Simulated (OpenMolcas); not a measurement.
# Eu³⁺ among point charges: CASSCF levels and susceptibility

How does a field of 8 point charges split the states of Eu³⁺, and what χT follows?

Program: OpenMolcas 26.06. Level of theory: state-averaged CASSCF, spin-orbit coupling by RASSI with atomic mean-field integrals. These are calculated values, not measurements, unless marked.

## 1. What is computed

| Item | Value |
| --- | --- |
| Species | Eu³⁺ (europium, Z = 63, 60 electrons) |
| Basis | ANO-RCC-VDZP [7s6p4d2f1g], 68 functions |
| Scalar Hamiltonian | DKH2, point nucleus |
| Inactive shells | 1s 2s 2p 3s 3p 3d 4s 4p 4d 5s 5p |
| Active space | 6 electrons in 7 orbitals (4f) |
| Some configurations of this space | 4f6 |
| Orbitals | optimised for the highest spin of each parity, averaged over all roots |

Outer shells as boxes (Hund's rule):

4f6
```
4f [↑ ][↑ ][↑ ][↑ ][↑ ][↑ ][  ]
```

The ion sits among 8 point charges of -1 e arranged as a cube (Oh), 2.32 Å from the ion.

The work runs as a chain of OpenMolcas steps in one folder; each step below is one input file. Labels, J, g values, rates, χT and fits are worked out afterwards by a script from the matrices that RASSI stores. The input lists half of the charges; inversion (Group=XYZ) makes the rest.

## 2. Basis and integrals

Contents of a.inp:

```
&GATEWAY
Coord
1

Eu 0.0 0.0 0.0
Basis=ANO-RCC-VDZP
Group=XYZ
NoMove
AngMom=0.0 0.0 0.0
AMFI
XField
4 Angstrom 0
1.339453 1.339453 1.339453 -1.000000
1.339453 1.339453 -1.339453 -1.000000
1.339453 -1.339453 1.339453 -1.000000
1.339453 -1.339453 -1.339453 -1.000000
&SEWARD
```

On the command line:

```
$ OMP_NUM_THREADS=1 MOLCAS_MEM=2252 MOLCAS_PROJECT=a pymolcas a.inp > a.log
```

What it wrote:

```text
Basis set label: EU.ANO-RCC...7S6P4D2F1G.

      Electronic valence basis set:
      ------------------
      Associated Effective Charge  63.000000 au
      Associated Actual Charge     63.000000 au
      Nuclear Model: Point charge

      Shell  nPrim  nBasis  Cartesian Spherical Contaminant
         s      25       7        X
         p      22       6        X
         d      15       4                 X
         f      11       2                 X
         g       4       1                 X
                  Relativistic Douglas-Kroll-Hess integrals:
                    - DKH order of Hamiltonian: 2
                    - DKH order of Properties : 0
                  Atomic mean-field integrals
```

## 3. Reference wave functions, septets of even parity, 7 roots

Contents of a.inp:

```
&RASSCF
FileOrb=start.orb
Symmetry=1
Spin=7
nActEl=6 0 0
Inactive=15 12
Ras2=0 7
CIRoot=7 7 1
SDav=7
CIMx=300
Iter=120 100
PrWF=0.3
OrbListing=Nothing
MaxOrb=0
>>> COPY $Project.JobIph JOB001
```

start.orb holds the contracted functions of the basis, ordered by shell, or the orbitals of the step before.

What it wrote, cut to the lines that bear on the results:

```text
[...]
      Number of active orbitals                  7
[...]
      Spin quantum number                      3.0
[...]
      Active orbitals                            0   7
[...]
      Number of CSFs                             7
      Number of root(s) required                 7
[...]
      Convergence after 10 iterations
[...]
      Natural orbitals and occupation numbers for root  1
      sym 2:   1.000000  -0.000000   1.000000   1.000000   1.000000   1.000000   1.000000
      Natural orbitals and occupation numbers for root  2
      sym 2:   1.000000   1.000000   0.000000   1.000000   1.000000   1.000000   1.000000
      Natural orbitals and occupation numbers for root  3
      sym 2:   1.000000   1.000000   1.000000   1.000000   0.000000   1.000000   1.000000
::    RASSCF root number  1 Total energy: -10839.00460403
::    RASSCF root number  2 Total energy: -10839.00327641
::    RASSCF root number  3 Total energy: -10839.00327641
::    RASSCF root number  4 Total energy: -10839.00327641
::    RASSCF root number  5 Total energy: -10839.00278915
::    RASSCF root number  6 Total energy: -10839.00278915
::    RASSCF root number  7 Total energy: -10839.00278915
```

## 4. Reference wave functions, quintets of even parity, 140 roots

Contents of a.inp:

```
&RASSCF
FileOrb=start.orb
Symmetry=1
Spin=5
nActEl=6 0 0
Inactive=15 12
Ras2=0 7
CIRoot=140 140 1
SDav=140
CIMx=300
Iter=120 100
PrWF=0.3
OrbListing=Nothing
MaxOrb=0
CIOnly
>>> COPY $Project.JobIph JOB002
```

What it wrote, cut to the lines that bear on the results:

```text
[...]
      Number of active orbitals                  7
[...]
      Spin quantum number                      2.0
[...]
      Active orbitals                            0   7
[...]
      Number of CSFs                           140
      Number of root(s) required               140
[...]
      Natural orbitals and occupation numbers for root  1
      sym 2:   0.792705   0.800936   0.943751   0.942758   0.867679   0.853367   0.798803
      Natural orbitals and occupation numbers for root  2
      sym 2:   0.940184   0.800936   0.789402   0.794572   0.860125   0.875346   0.939435
      Natural orbitals and occupation numbers for root  3
      sym 2:   0.925008   0.933341   0.787862   0.772689   0.820389   0.873478   0.887232
::    RASSCF root number  1 Total energy: -10838.89273683
::    RASSCF root number  2 Total energy: -10838.89273683
::    RASSCF root number  3 Total energy: -10838.89249418
[...]
::    RASSCF root number 27 Total energy: -10838.87086424
::    RASSCF root number 28 Total energy: -10838.87064728
::    RASSCF root number 29 Total energy: -10838.87064728
::    RASSCF root number 30 Total energy: -10838.87064728
```

CIOnly: the orbitals of an earlier block are kept, and only the CI is solved.

## 5. Reference wave functions, triplets of even parity, 162 roots

Contents of a.inp:

```
&RASSCF
FileOrb=start.orb
Symmetry=1
Spin=3
nActEl=6 0 0
Inactive=15 12
Ras2=0 7
CIRoot=162 162 1
SDav=588
CIMx=300
Iter=120 100
PrWF=0.3
OrbListing=Nothing
MaxOrb=0
CIOnly
>>> COPY $Project.JobIph JOB003
```

What it wrote, cut to the lines that bear on the results:

```text
[...]
      Number of active orbitals                  7
[...]
      Spin quantum number                      1.0
[...]
      Active orbitals                            0   7
[...]
      Number of CSFs                           588
      Number of root(s) required               162
[...]
      Natural orbitals and occupation numbers for root  1
      sym 2:   0.844438   0.819550   0.876847   0.854530   0.874710   0.875954   0.853970
      Natural orbitals and occupation numbers for root  2
      sym 2:   0.854944   0.819224   0.875480   0.853442   0.845478   0.873871   0.877560
      Natural orbitals and occupation numbers for root  3
      sym 2:   0.855010   0.819340   0.875694   0.845089   0.853458   0.877361   0.874049
::    RASSCF root number  1 Total energy: -10838.79912019
::    RASSCF root number  2 Total energy: -10838.79912019
::    RASSCF root number  3 Total energy: -10838.79912019
[...]
::    RASSCF root number 27 Total energy: -10838.78965812
::    RASSCF root number 28 Total energy: -10838.78965812
::    RASSCF root number 29 Total energy: -10838.78965812
::    RASSCF root number 30 Total energy: -10838.78960445
```

CIOnly: the orbitals of an earlier block are kept, and only the CI is solved.

## 6. State interaction with spin-orbit coupling

Contents of a.inp:

```
&RASSI
NrOfJobIphs=2 7 77
1 2 3 4 5 6 7
1 2 3 4 5 6 7 8 9 10 11 12 13 14 15 16 17 18 19 20 21 22 23 24 25 26 27
28 29 30 31 32 33 34 35 36 37 38 39 40 41 42 43 44 45 46 47 48 49 50 51
52 53 54 55 56 57 58 59 60 61 62 63 64 65 66 67 68 69 70 71 72 73 74 75
76 77
IphNames
JOB001
JOB002
EJob
SpinOrbit
DIPRint=1.0
SOCoupling=1000.0
Subsets=2
Property=9
'ANGMOM' 1 'ANGMOM' 2 'ANGMOM' 3 'MLTPL  1' 1 'MLTPL  1' 2 'MLTPL  1' 3
'AMFI' 1 'AMFI' 2 'AMFI' 3
SOProperty=3
'ANGMOM' 1 'ANGMOM' 2 'ANGMOM' 3
```

What it wrote, cut to the lines that bear on the results:

```text
SPIN-FREE ENERGIES:
  (Shifted by EMIN (a.u.) =     -10839.0046040330)
 SF State       Relative EMIN(au)   Rel lowest level(eV)    D:o, cm**(-1)      L_eff
     1             0.0000000000        0.0000000000              0.0000         3.0
     2             0.0013276224        0.0361264455            291.3794         3.0
     3             0.0013276224        0.0361264455            291.3794         3.0
     4             0.0013276224        0.0361264455            291.3794         3.0
     5             0.0018148852        0.0493855434            398.3213         3.0
     6             0.0018148852        0.0493855434            398.3213         3.0
     7             0.0018148852        0.0493855434            398.3213         3.0
     8             0.1118672025        3.0440616547          24552.0130         2.0
     9             0.1118672025        3.0440616547          24552.0130         2.0
    10             0.1121098556        3.0506645820          24605.2692         2.0
[...]
Eigenvalues of complex Hamiltonian:
   -----------------------------------
  (Shifted by EMIN (a.u.) =     -10839.0046040330)
 SO State       Relative EMIN(au)   Rel lowest level(eV)    D:o, cm**(-1)     J-value
     1            -0.0163723183        0.0000000000              0.0000         0.0
     2            -0.0147887513        0.0430910522            347.5528         0.7
     3            -0.0147887513        0.0430910518            347.5528         0.6
     4            -0.0147887513        0.0430910522            347.5528         1.0
     5            -0.0120542232        0.1175013541            947.7123         1.8
     6            -0.0120542232        0.1175013540            947.7123         1.2
     7            -0.0120542232        0.1175013540            947.7123         1.7
     8            -0.0114913250        0.1328185943           1071.2542         1.8
     9            -0.0114913250        0.1328185939           1071.2542         1.3
    10            -0.0078955573        0.2306644180           1860.4340         2.0
    11            -0.0078955573        0.2306644180           1860.4340         3.0
[...]
```

These steps: 53 s of run time, 1 thread of Arm Neoverse V2, shared host.

States without spin-orbit coupling:

```
state  degeneracy  E (cm-1)  free-ion L (%)
  7A2           1         0         F (100)
  7T2           3       291         F (100)
  7T1           3       398         F (100)
   5E           2     24552         D (100)
  5T2           3     24605         D (100)
  5A1           1     27905         L (100)
  5T1           3     27907         L (100)
   5E           2     27908         L (100)
  5T2           3     28122         L (100)
  5T1           3     28149         L (100)
   5E           2     28216         L (100)
  5T2           3     28228         L (100)
  5T2           3     29281         G (100)
   5E           2     29352         G (100)
  5T1           3     29400         G (100)
  5A1           1     29470         G (100)
  5T1           3     33751         H (100)
   5E           2     33773         H (100)
  5T2           3     33965         H (100)
  5T1           3     33989         H (100)
```

With spin-orbit coupling:

```json
{"E (cm-1)": "0.0", "Degeneracy": "1", "Label": "A1", "2S+1": "7", "J": "0.04", "abs mJ (%)": "0 (100)"}
{"E (cm-1)": "347.6", "Degeneracy": "3", "Label": "T1", "2S+1": "7", "J": "1.02", "abs mJ (%)": "1 (67)"}
{"E (cm-1)": "947.7", "Degeneracy": "3", "Label": "T2", "2S+1": "7", "J": "2.02", "abs mJ (%)": "1 (66)"}
{"E (cm-1)": "1071", "Degeneracy": "2", "Label": "E", "2S+1": "7", "J": "2.00", "abs mJ (%)": "2 (50)"}
{"E (cm-1)": "1860", "Degeneracy": "3", "Label": "T1", "2S+1": "7", "J": "3.00", "abs mJ (%)": "3 (41)"}
{"E (cm-1)": "1885", "Degeneracy": "3", "Label": "T2", "2S+1": "7", "J": "3.00", "abs mJ (%)": "1 (42)"}
{"E (cm-1)": "1929", "Degeneracy": "1", "Label": "A2", "2S+1": "7", "J": "3.00", "abs mJ (%)": "2 (100)"}
{"E (cm-1)": "2784", "Degeneracy": "1", "Label": "A1", "2S+1": "7", "J": "4.00", "abs mJ (%)": "0 (58)"}
{"E (cm-1)": "2866", "Degeneracy": "3", "Label": "T1", "2S+1": "7", "J": "4.00", "abs mJ (%)": "1 (58)"}
{"E (cm-1)": "2920", "Degeneracy": "2", "Label": "E", "2S+1": "7", "J": "4.00", "abs mJ (%)": "2 (50)"}
{"E (cm-1)": "2977", "Degeneracy": "3", "Label": "T2", "2S+1": "7", "J": "4.00", "abs mJ (%)": "3 (58)"}
{"E (cm-1)": "3984", "Degeneracy": "3", "Label": "T2", "2S+1": "7", "J": "5.01", "abs mJ (%)": "2 (33)"}
{"E (cm-1)": "3996", "Degeneracy": "3", "Label": "T1", "2S+1": "7", "J": "5.00", "abs mJ (%)": "5 (35)"}
{"E (cm-1)": "4087", "Degeneracy": "2", "Label": "E", "2S+1": "7", "J": "5.00", "abs mJ (%)": "2 (50)"}
{"E (cm-1)": "4093", "Degeneracy": "3", "Label": "T1", "2S+1": "7", "J": "5.00", "abs mJ (%)": "3 (54)"}
{"E (cm-1)": "5208", "Degeneracy": "1", "Label": "A1", "2S+1": "7", "J": "5.99", "abs mJ (%)": "4 (87)"}
{"E (cm-1)": "5227", "Degeneracy": "3", "Label": "T1", "2S+1": "7", "J": "5.99", "abs mJ (%)": "4 (33)"}
{"E (cm-1)": "5248", "Degeneracy": "3", "Label": "T2", "2S+1": "7", "J": "5.99", "abs mJ (%)": "5 (41)"}
{"E (cm-1)": "5323", "Degeneracy": "1", "Label": "A2", "2S+1": "7", "J": "6.00", "abs mJ (%)": "2 (69)"}
{"E (cm-1)": "5337", "Degeneracy": "3", "Label": "T2", "2S+1": "7", "J": "6.00", "abs mJ (%)": "1 (53)"}
{"E (cm-1)": "5341", "Degeneracy": "2", "Label": "E", "2S+1": "7", "J": "6.00", "abs mJ (%)": "0 (44)"}
{"E (cm-1)": "22882", "Degeneracy": "1", "Label": "A1", "2S+1": "5", "J": "0.00", "abs mJ (%)": "0 (100)"}
{"E (cm-1)": "23724", "Degeneracy": "3", "Label": "T1", "2S+1": "5", "J": "1.00", "abs mJ (%)": "1 (67)"}
{"E (cm-1)": "25450", "Degeneracy": "2", "Label": "E", "2S+1": "5", "J": "2.00", "abs mJ (%)": "2 (50)"}
```

The table of states holds 20 of 35 computed; the rest, higher up, is left out.

Powder χT (cm³ K/mol): 0.01 at 2 K, 0.03 at 5 K, 0.06 at 10 K, 0.12 at 20 K, 0.30 at 50 K, 0.59 at 100 K, 0.86 at 150 K, 1.06 at 200 K, 1.22 at 250 K, 1.35 at 300 K.

## 7. Results

```
                                            quantity                            value
                                              method                           CASSCF
                              spin-free ground state  7A2, 1-fold in its orbital part
first state of the same spin within the active space                  7T2 at 291 cm⁻¹
                                        lowest level                        1-fold A1
                                          next level                       347.6 cm⁻¹
                                         χT at 300 K                   1.35 cm³ K/mol
                           effective moment at 300 K                          3.28 μB
```

What this shows: The spin-free ground state (7A2) comes to 100 % from free-ion F terms and keeps the highest spin of the shell. The quintets, triplets rest on orbitals optimised for another spin in at least one step, which raises them against the optimised states. Not all states of the active space went into the spin-orbit step. High states of lower spin are left out of the spin-orbit mixing, and CASSCF puts spin-flip levels too high. This is an electrostatic model: the charges have no orbitals.
